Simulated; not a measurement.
**C2H5NSi: one molecule under many settings**

How do the results and run time of C2H5NSi respond when the settings are drawn wide?

Computed with an electronic-structure code, Gaussian basis. Level: the settings change from run to run.

### 1 The molecule

The structure was relaxed beforehand with PBE0-D4 in a triple-zeta def2 set.

SMILES `[SiH3]C1=CN1`, 9 atoms, charge 0, spin multiplicity 1.

Atoms are counted from 1 here; the program's logs count them from 0.

Bond lengths: Si1–C2 1.829 Å, Si1–H5 1.485 Å, Si1–H6 1.484 Å, Si1–H7 1.484 Å, C2–C3 1.280 Å, C2–N4 1.558 Å, C3–N4 1.456 Å, C3–H8 1.077 Å, N4–H9 1.024 Å. Angles: C2–Si1–H5 109.2°, C2–Si1–H6 108.9°, C2–Si1–H7 109.4°, H5–Si1–H6 109.9°, H5–Si1–H7 109.0°, H6–Si1–H7 110.5°, Si1–C2–C3 160.7°, Si1–C2–N4 137.8°, C3–C2–N4 60.8°, C2–C3–N4 69.1°, C2–C3–H8 153.0°, N4–C3–H8 137.7°, C2–N4–C3 50.1°, C2–N4–H9 107.6°, C3–N4–H9 108.1°.

### 2 wB97/pcseg-2

This run has atoms shaken by 0.15 Å.

File in.yaml:

```yaml
crystal:
  periodic: [false, false, false]
  atoms:
    - {symbol: Si, position_ang: [0.297681, 0.908582, -1.022962]}
    - {symbol: C, position_ang: [-0.076900, -0.408603, 0.438041]}
    - {symbol: C, position_ang: [-0.788721, -0.723662, 1.004335]}
    - {symbol: N, position_ang: [-0.285510, -1.885413, 0.125268]}
    - {symbol: H, position_ang: [2.030210, 0.581233, -1.338599]}
    - {symbol: H, position_ang: [0.373021, 2.512167, -0.729331]}
    - {symbol: H, position_ang: [-0.147310, 0.924826, -2.277057]}
    - {symbol: H, position_ang: [-1.317096, -0.569707, 2.494117]}
    - {symbol: H, position_ang: [0.532339, -2.323519, 0.756755]}
basis:
  gaussian: {orbitals: pcseg-2}
hamiltonian: {xc: {name: wB97}}
output: {forces: true}
```

Launch:

```bash
$ dft run in.yaml --threads 2 --pin off --events-out ev --progress --plain --max-ram 4352MiB
```

What it wrote (excerpt; [...] marks lines left out):

```text
Functional definition: wB97
  name "wB97"
  cite "Chai & Head-Gordon, J. Chem. Phys. 128, 084106 (2008) doi:10.1063/1.2834918"
  cite "Becke, J. Chem. Phys. 107, 8554 (1997) doi:10.1063/1.475007"
[...]
  # The coefficients of nought are those of the uniform gas.
[...]
      + integral(e_c_pw_opposite_spin*poly(b97_u_opposite, 1, cos1, cos2, cos3, cos4))
990 factors; their error is unknown
329 factors; integrals over basis functions are off by at most 4.6e-5 eV
[...]
mean field -11508.31437449 eV, -422.9227526469 hartree, gradient 6.2e-5 eV, S^2 0.000000; 0 other end points of the search recorded, 0 dependent functions left out
[...]
reference -11508.31435955 eV, -422.9227520979 hartree; 19, 19 occupied and 175, 175 virtual orbitals, 990 factors
Total energy: -11508.31435955 eV, -422.9227520979 hartree
Atom 0 at     0.297681     0.908582    -1.022962 Å, force     6.530307     0.957358     4.368019 eV/Å
Atom 1 at    -0.076900    -0.408603     0.438041 Å, force    42.652548    22.991029   -40.070896 eV/Å
Atom 2 at    -0.788721    -0.723662     1.004335 Å, force   -44.021219   -21.564416    41.970899 eV/Å
Atom 3 at    -0.285510    -1.885413     0.125268 Å, force     1.655225    -0.269285     3.205833 eV/Å
Atom 4 at     2.030210     0.581233    -1.338599 Å, force    -2.850097     0.514509     0.533936 eV/Å
Atom 5 at     0.373021     2.512167    -0.729331 Å, force    -0.453893    -2.108867     0.279145 eV/Å
Atom 6 at    -0.147310     0.924826    -2.277057 Å, force    -2.180991    -0.872394    -3.153757 eV/Å
Atom 7 at    -1.317096    -0.569707     2.494117 Å, force     0.949499    -0.546697    -5.155193 eV/Å
Atom 8 at     0.532339    -2.323519     0.756755 Å, force    -2.281379     0.898763    -1.977986 eV/Å
Dipole moment:    -0.157653     0.232051     0.351350 e Å
```

Wall time 8 s (2 threads of Arm Neoverse V1, shared host).

Largest force 64.533 eV/Å, dipole 2.16 D.

### 3 PBEsol/def2-SVPD

This run has atoms shaken by 0.08 Å, a point charge of 1.00 e beside it, D3(BJ) dispersion.

File in.yaml:

```yaml
crystal:
  periodic: [false, false, false]
  atoms:
    - {symbol: Si, position_ang: [0.504023, 1.057345, -0.943597]}
    - {symbol: C, position_ang: [-0.235583, -0.238992, 0.207602]}
    - {symbol: C, position_ang: [-0.826669, -0.702445, 1.238692]}
    - {symbol: N, position_ang: [-0.391842, -1.713343, 0.307914]}
    - {symbol: H, position_ang: [1.737544, 0.890867, -1.177400]}
    - {symbol: H, position_ang: [0.184257, 2.369128, -0.234606]}
    - {symbol: H, position_ang: [-0.354043, 0.903207, -2.342210]}
    - {symbol: H, position_ang: [-1.202347, -0.529296, 2.312388]}
    - {symbol: H, position_ang: [0.381193, -2.051085, 0.640589]}
basis:
  gaussian: {orbitals: def2-SVPD, point_charges: [{charge: 1.00, position_ang: [5.098, 0.952, 0.171]}]}
hamiltonian: {xc: {name: PBEsol}, dispersion: d3bj}
output: {forces: true}
```

Same command.

What it wrote (excerpt; [...] marks lines left out):

```text
Functional definition: PBEsol
  name "PBEsol"
  cite "Perdew et al., Phys. Rev. Lett. 100, 136406 (2008) doi:10.1103/PhysRevLett.100.136406"
  cite "Perdew, Burke & Ernzerhof, Phys. Rev. Lett. 77, 3865 (1996) doi:10.1103/PhysRevLett.77.3865"
  parent pbesol
[...]
1061 factors; their error is unknown
[...]
mean field -11474.70203742 eV, -421.6875220429 hartree, gradient 1.5e-5 eV, S^2 0.000000; 0 other end points of the search recorded, 0 dependent functions left out
[...]
reference -11474.70208165 eV, -421.6875236682 hartree; 19, 19 occupied and 105, 105 virtual orbitals, 1061 factors
Total energy: -11474.76932383 eV, -421.6899947727 hartree
Atom 0 at     0.504023     1.057345    -0.943597 Å, force    -8.999902     0.440248     0.564039 eV/Å
Atom 1 at    -0.235583    -0.238992     0.207602 Å, force     1.750184     2.491660    -2.094598 eV/Å
Atom 2 at    -0.826669    -0.702445     1.238692 Å, force    -1.299963     0.640833     3.532416 eV/Å
Atom 3 at    -0.391842    -1.713343     0.307914 Å, force    -6.485657     1.037848    -2.809084 eV/Å
Atom 4 at     1.737544     0.890867    -1.177400 Å, force     6.887129    -0.972662    -1.161201 eV/Å
Atom 5 at     0.184257     2.369128    -0.234606 Å, force     0.291919    -0.177068    -0.333400 eV/Å
Atom 6 at    -0.354043     0.903207    -2.342210 Å, force     1.098411     0.319345     1.363760 eV/Å
Atom 7 at    -1.202347    -0.529296     2.312388 Å, force     0.199000    -0.494452    -1.601820 eV/Å
Atom 8 at     0.381193    -2.051085     0.640589 Å, force     6.600664    -3.290386     2.563415 eV/Å
Dipole moment:     0.011871     0.155795     0.301088 e Å
```

Wall time 2 s (2 threads of Arm Neoverse V1, shared host).

Largest force 9.028 eV/Å, dipole 1.63 D.

### 4 wB97M-V/6-31G*

Options: charge -1, multiplicity 2, high accuracy.

File in.yaml:

```yaml
crystal:
  periodic: [false, false, false]
  atoms:
    - {symbol: Si, position_ang: [0.431831, 1.051844, -0.959372]}
    - {symbol: C, position_ang: [-0.171444, -0.162938, 0.266980]}
    - {symbol: C, position_ang: [-0.755336, -0.652594, 1.295033]}
    - {symbol: N, position_ang: [-0.399758, -1.701840, 0.349808]}
    - {symbol: H, position_ang: [1.887546, 0.847962, -1.172031]}
    - {symbol: H, position_ang: [0.183130, 2.419981, -0.441825]}
    - {symbol: H, position_ang: [-0.277919, 0.846547, -2.246842]}
    - {symbol: H, position_ang: [-1.286491, -0.567355, 2.227565]}
    - {symbol: H, position_ang: [0.476941, -2.127910, 0.663584]}
basis:
  gaussian: {orbitals: "6-31G*"}
total_charge: -1
magnetization: {spin_polarized: true, initial_magnetization: 1}
hamiltonian: {xc: {name: wB97M-V}}
accuracy: high
output: {forces: true}
```

The command is unchanged.

What it wrote (excerpt; [...] marks lines left out):

```text
Functional definition: wB97M-V
  name "wB97M-V"
  cite "Mardirossian & Head-Gordon, J. Chem. Phys. 144, 214110 (2016) doi:10.1063/1.4952647"
  cite "Becke, J. Chem. Phys. 107, 8554 (1997) doi:10.1063/1.475007"
  cite "Vydrov & Van Voorhis, J. Chem. Phys. 133, 244103 (2010) doi:10.1063/1.3521275"
  # Of w^i u^j: cxij and so on, Table III.
[...]
  gx(w, u) = 1 - cx + cx01*u + cx10*w
  gss(w, u) = css00 + css04*u^4 + css10*w + css20*w^2 + css43*w^4*u^3
  gos(w, u) = cos00 + cos10*w + (cos20 + cos21*u)*w^2 + (cos60 + cos61*u)*w^6
[...]
      + integral(e_c_pw_mod_opposite_spin*gos(b97_w_opposite, b97_u_opposite)) + vv10(b, c)
1700 factors; integrals over basis functions are off by at most 3.7e-9 eV
334 factors; integrals over basis functions are off by at most 2.4e-9 eV
[...]
Total energy: -11514.68942455 eV, -423.1570314152 hartree
Atom 0 at     0.431831     1.051844    -0.959372 Å, force    -1.283298    -2.313704     2.363729 eV/Å
Atom 1 at    -0.171444    -0.162938     0.266980 Å, force     2.692661     3.131196    -4.428484 eV/Å
Atom 2 at    -0.755336    -0.652594     1.295033 Å, force    -2.229616    -1.503489     4.722067 eV/Å
Atom 3 at    -0.399758    -1.701840     0.349808 Å, force    -0.575452    -0.364170    -0.691192 eV/Å
Atom 4 at     1.887546     0.847962    -1.172031 Å, force     0.572388     0.397215    -0.857802 eV/Å
Atom 5 at     0.183130     2.419981    -0.441825 Å, force     0.106224     0.349997    -0.096401 eV/Å
Atom 6 at    -0.277919     0.846547    -2.246842 Å, force     0.346198     0.409737    -1.070131 eV/Å
Atom 7 at    -1.286491    -0.567355     2.227565 Å, force    -0.185780    -0.117849    -0.081282 eV/Å
Atom 8 at     0.476941    -2.127910     0.663584 Å, force     0.556675     0.011068     0.139496 eV/Å
Dipole moment:     0.245497     0.232512     0.030558 e Å
```

It took 77 s on 2 threads of Arm Neoverse V1, shared host; peak memory 0.9 GiB.

Largest force 6.055 eV/Å, ⟨S²⟩ 0.755.

### 5 PBEsol/STO-3G

This run has D4 dispersion.

Changes to in.yaml since step 4:

```diff
@@ -13,7 +13,3 @@
 basis:
-  gaussian: {orbitals: "6-31G*"}
-total_charge: -1
-magnetization: {spin_polarized: true, initial_magnetization: 1}
-hamiltonian: {xc: {name: wB97M-V}}
-accuracy: high
-output: {forces: true}
+  gaussian: {orbitals: STO-3G}
+hamiltonian: {xc: {name: PBEsol}, dispersion: d4}
```

Launched as before.

What it wrote:

```text
Functional definition: PBEsol
  name "PBEsol"
  cite "Perdew et al., Phys. Rev. Lett. 100, 136406 (2008) doi:10.1103/PhysRevLett.100.136406"
  cite "Perdew, Burke & Ernzerhof, Phys. Rev. Lett. 77, 3865 (1996) doi:10.1103/PhysRevLett.77.3865"
  parent pbesol
  exchange = pbesol_x
  correlation = pbesol_c
366 factors; integrals over basis functions are off by at most 4.1e-5 eV
mean field evaluation 1: about -11342.4802 eV, gradient 2.1e1 eV
mean field evaluation 2: about -11340.5469 eV, gradient 3.3e1 eV
mean field evaluation 4: about -11343.9138 eV, gradient 4.9e0 eV
mean field evaluation 8: about -11343.8770 eV, gradient 5.0e-2 eV
mean field -11343.87698383 eV, -416.8797899999 hartree, gradient 2.8e-5 eV, S^2 0.000000; 0 other end points of the search recorded, 0 dependent functions left out
reference -11343.87700539 eV, -416.8797907919 hartree; 19, 19 occupied and 10, 10 virtual orbitals, 366 factors
Total energy: -11343.93106267 eV, -416.8817773604 hartree
```

It took 0.5 s on 2 threads of Arm Neoverse V1, shared host.

### 6 BHLYP/6-31G*

Set apart from the defaults: charge -1, multiplicity 2, atoms shaken by 0.08 Å, high accuracy, the search for lower states set to full.

File in.yaml:

```yaml
crystal:
  periodic: [false, false, false]
  atoms:
    - {symbol: Si, position_ang: [0.453622, 0.967167, -0.877033]}
    - {symbol: C, position_ang: [-0.147336, -0.073438, 0.292028]}
    - {symbol: C, position_ang: [-0.776149, -0.590730, 1.318680]}
    - {symbol: N, position_ang: [-0.457975, -1.797637, 0.292069]}
    - {symbol: H, position_ang: [1.920228, 0.745141, -1.187139]}
    - {symbol: H, position_ang: [0.214552, 2.409370, -0.345015]}
    - {symbol: H, position_ang: [-0.231088, 1.047868, -2.195270]}
    - {symbol: H, position_ang: [-1.320399, -0.405018, 2.085897]}
    - {symbol: H, position_ang: [0.582395, -2.191212, 0.840448]}
basis:
  gaussian: {orbitals: "6-31G*"}
total_charge: -1
magnetization: {spin_polarized: true, initial_magnetization: 1}
hamiltonian: {xc: {name: BHLYP}}
accuracy: high
scf: {lower_state_search: full}
```

The command is unchanged.

What it wrote (excerpt; [...] marks lines left out):

```text
Functional definition: BHLYP
  name "BHLYP"
  cite "Becke, J. Chem. Phys. 98, 1372 (1993) doi:10.1063/1.464304"
  cite "Becke, Phys. Rev. A 38, 3098 (1988) doi:10.1103/PhysRevA.38.3098"
  cite "Lee, Yang & Parr, Phys. Rev. B 37, 785 (1988) doi:10.1103/PhysRevB.37.785"
[...]
1700 factors; integrals over basis functions are off by at most 3.8e-9 eV
[...]
mean field -11513.41705103 eV, -423.1102725510 hartree, gradient 8.3e-8 eV, S^2 0.757606; 3 other end points of the search recorded, 0 dependent functions left out
reference -11513.41707947 eV, -423.1102735960 hartree; 20, 19 occupied and 54, 55 virtual orbitals, 1700 factors
Total energy: -11513.41707947 eV, -423.1102735960 hartree
```

Run time: 15 s. Hardware: 2 threads of Arm Neoverse V1, shared host.

⟨S²⟩ 0.758.

### 7 B97/def2-mTZVPP

Set apart from the defaults: unrestricted orbitals.

File in.yaml:

```yaml
crystal:
  periodic: [false, false, false]
  atoms:
    - {symbol: Si, position_ang: [0.431831, 1.051844, -0.959372]}
    - {symbol: C, position_ang: [-0.171444, -0.162938, 0.266980]}
    - {symbol: C, position_ang: [-0.755336, -0.652594, 1.295033]}
    - {symbol: N, position_ang: [-0.399758, -1.701840, 0.349808]}
    - {symbol: H, position_ang: [1.887546, 0.847962, -1.172031]}
    - {symbol: H, position_ang: [0.183130, 2.419981, -0.441825]}
    - {symbol: H, position_ang: [-0.277919, 0.846547, -2.246842]}
    - {symbol: H, position_ang: [-1.286491, -0.567355, 2.227565]}
    - {symbol: H, position_ang: [0.476941, -2.127910, 0.663584]}
basis:
  gaussian: {orbitals: def2-mTZVPP}
magnetization: {spin_polarized: true, initial_magnetization: 0}
hamiltonian: {xc: {name: B97}}
output: {forces: true}
```

The command is unchanged.

What it wrote (excerpt; [...] marks lines left out):

```text
Functional definition: B97
  name "B97"
  cite "Becke, J. Chem. Phys. 107, 8554 (1997) doi:10.1063/1.475007"
[...]
      + integral(e_c_pw_opposite_spin*poly(b97_u_opposite, cos0, cos1, cos2))
1058 factors; integrals over basis functions are off by at most 1.7e-3 eV
[...]
mean field -11518.44588299 eV, -423.2950787168 hartree, gradient 4.0e-5 eV, S^2 0.000000; 0 other end points of the search recorded, 0 dependent functions left out
[...]
reference -11518.44590802 eV, -423.2950796365 hartree; 19, 19 occupied and 95, 95 virtual orbitals, 1058 factors
Total energy: -11518.44590802 eV, -423.2950796365 hartree
Atom 0 at     0.431831     1.051844    -0.959372 Å, force     0.083092     0.158866    -0.171045 eV/Å
Atom 1 at    -0.171444    -0.162938     0.266980 Å, force     0.134545     0.555934    -0.094987 eV/Å
Atom 2 at    -0.755336    -0.652594     1.295033 Å, force    -0.245024     0.193045     0.499682 eV/Å
Atom 3 at    -0.399758    -1.701840     0.349808 Å, force    -0.042862    -0.853846    -0.265677 eV/Å
Atom 4 at     1.887546     0.847962    -1.172031 Å, force    -0.026147     0.012550    -0.002492 eV/Å
Atom 5 at     0.183130     2.419981    -0.441825 Å, force     0.006730    -0.016196    -0.018303 eV/Å
Atom 6 at    -0.277919     0.846547    -2.246842 Å, force     0.017177     0.014500     0.016848 eV/Å
Atom 7 at    -1.286491    -0.567355     2.227565 Å, force    -0.009206     0.009190     0.016413 eV/Å
Atom 8 at     0.476941    -2.127910     0.663584 Å, force     0.081695    -0.074043     0.019561 eV/Å
Dipole moment:     0.147237     0.214885     0.265484 e Å
```

It took 8.5 s on 2 threads of Arm Neoverse V1, shared host.

Largest force 0.895 eV/Å, dipole 1.79 D, ⟨S²⟩ 0.000.

### 8 SPW92/6-31G*

Set apart from the defaults: charge -1, multiplicity 2, restricted open-shell orbitals.

Changes to in.yaml since step 7:

```diff
@@ -13,5 +13,6 @@
 basis:
-  gaussian: {orbitals: def2-mTZVPP}
-magnetization: {spin_polarized: true, initial_magnetization: 0}
-hamiltonian: {xc: {name: B97}}
+  gaussian: {orbitals: "6-31G*"}
+total_charge: -1
+magnetization: {spin_polarized: false, initial_magnetization: 1}
+hamiltonian: {xc: {name: SPW92}}
 output: {forces: true}
```

Same command.

What it wrote (excerpt; [...] marks lines left out):

```text
Functional definition: SPW92
  name "SPW92"
  cite "Dirac, Proc. Camb. Phil. Soc. 26, 376 (1930) doi:10.1017/S0305004100016108"
  cite "Slater, Phys. Rev. 81, 385 (1951) doi:10.1103/PhysRev.81.385"
  cite "Perdew & Wang, Phys. Rev. B 45, 13244 (1992) doi:10.1103/PhysRevB.45.13244"
[...]
932 factors; their error is unknown
[...]
mean field -11453.12915795 eV, -420.8947333450 hartree, gradient 1.3e-5 eV, S^2 0.750000; 6 other end points of the search recorded, 0 dependent functions left out
[...]
reference -11453.12919197 eV, -420.8947345950 hartree; 20, 19 occupied and 54, 55 virtual orbitals, 932 factors
Total energy: -11453.12919197 eV, -420.8947345950 hartree
Atom 0 at     0.431831     1.051844    -0.959372 Å, force    -1.346331    -2.098878     2.503651 eV/Å
Atom 1 at    -0.171444    -0.162938     0.266980 Å, force     2.539648     2.867073    -4.201411 eV/Å
Atom 2 at    -0.755336    -0.652594     1.295033 Å, force    -1.946667    -1.776159     4.021418 eV/Å
Atom 3 at    -0.399758    -1.701840     0.349808 Å, force    -1.079643     0.195906    -0.609034 eV/Å
Atom 4 at     1.887546     0.847962    -1.172031 Å, force     0.912710     0.254975    -0.928667 eV/Å
Atom 5 at     0.183130     2.419981    -0.441825 Å, force     0.043098     0.571609     0.045443 eV/Å
Atom 6 at    -0.277919     0.846547    -2.246842 Å, force     0.203369     0.263683    -1.387247 eV/Å
Atom 7 at    -1.286491    -0.567355     2.227565 Å, force    -0.355651    -0.053325     0.281994 eV/Å
Atom 8 at     0.476941    -2.127910     0.663584 Å, force     1.029466    -0.224884     0.273854 eV/Å
Dipole moment:     0.211405     0.123577     0.099490 e Å
```

Run time: 2.4 s. Hardware: 2 threads of Arm Neoverse V1, shared host.

Largest force 5.685 eV/Å.

### 9 PBE-QIDH/def2-TZVPD

Options: multiplicity 3, atoms shaken by 0.03 Å, density fitting with cc-pVTZ-jkfit.

File in.yaml:

```yaml
crystal:
  periodic: [false, false, false]
  atoms:
    - {symbol: Si, position_ang: [0.441505, 1.054446, -0.941944]}
    - {symbol: C, position_ang: [-0.107236, -0.185306, 0.239355]}
    - {symbol: C, position_ang: [-0.764502, -0.599746, 1.286052]}
    - {symbol: N, position_ang: [-0.389228, -1.721658, 0.349896]}
    - {symbol: H, position_ang: [1.850271, 0.849223, -1.118738]}
    - {symbol: H, position_ang: [0.202760, 2.365619, -0.458940]}
    - {symbol: H, position_ang: [-0.244201, 0.876906, -2.222637]}
    - {symbol: H, position_ang: [-1.299158, -0.614080, 2.200670]}
    - {symbol: H, position_ang: [0.528106, -2.148944, 0.654402]}
basis:
  gaussian: {orbitals: def2-TZVPD, fitting: {mean_field: cc-pVTZ-jkfit}}
magnetization: {spin_polarized: true, initial_magnetization: 2}
hamiltonian: {xc: {name: PBE-QIDH}}
```

Launched as before.

What it wrote (excerpt; [...] marks lines left out):

```text
Functional definition: PBE-QIDH
  name "PBE-QIDH"
  cite "Brémond, Sancho-García, Pérez-Jiménez & Adamo, J. Chem. Phys. 141, 031101 (2014) doi:10.1063/1.4890314"
  cite "Perdew, Burke & Ernzerhof, Phys. Rev. Lett. 77, 3865 (1996) doi:10.1103/PhysRevLett.77.3865"
[...]
508 factors; integrals over basis functions are off by at most 4.9e-1 eV
[...]
mean field -11501.02232917 eV, -422.6547749240 hartree, gradient 5.3e-6 eV, S^2 2.017192; 0 other end points of the search recorded, 0 dependent functions left out
8 core orbitals not correlated: weight in the atoms' cores, before any rotation towards them, 1.000 or more for the frozen orbitals, at most 0.000 for the correlated occupied ones
reference -11501.02234383 eV, -422.6547754628 hartree; 12, 10 occupied and 179, 181 virtual orbitals, 508 factors
second order -18.68111083 eV of doubles, -0.00000000 eV of singles
Total energy: -11507.24938077 eV, -422.8836148496 hartree
```

Run time: 7.5 s. Hardware: 2 threads of Arm Neoverse V1, shared host.

⟨S²⟩ 2.017.

### 10 All runs side by side

```
              level  charge  multiplicity              geometry  functions  energy (eV)   time
       wB97/pcseg-2       0             1                shaken        194   -11508.314    8 s
   PBEsol/def2-SVPD       0             1  shaken, point charge        124   -11474.769    2 s
     wB97M-V/6-31G*      -1             2               relaxed         74   -11514.689   77 s
      PBEsol/STO-3G       0             1               relaxed         29   -11343.931  0.5 s
       BHLYP/6-31G*      -1             2                shaken         74   -11513.417   15 s
    B97/def2-mTZVPP       0             1               relaxed        114   -11518.446  8.5 s
       SPW92/6-31G*      -1             2               relaxed         74   -11453.129  2.4 s
PBE-QIDH/def2-TZVPD       0             3                shaken        199   -11507.249  7.5 s
```

### 11 Results

| quantity | value |
| --- | --- |
| runs | 8 |
| quickest | PBEsol/STO-3G, 0.5 s |
| slowest | wB97M-V/6-31G*, 77 s |
| spread of total energies, same state and geometry | 174.5 eV |

In words: wB97M-V/6-31G* took 154 times as long as PBEsol/STO-3G. The jobs differ in tasks and options as well as level. Total energies at one charge and spin differ by 175 eV between levels, so only differences within one level mean anything. At the PBE0-D4/def2-TZVP geometry and in the same state, runs without warnings or point charges leave forces up to 0.90 eV/Å (B97/def2-mTZVPP), against 64.5 eV/Å where the atoms were moved.
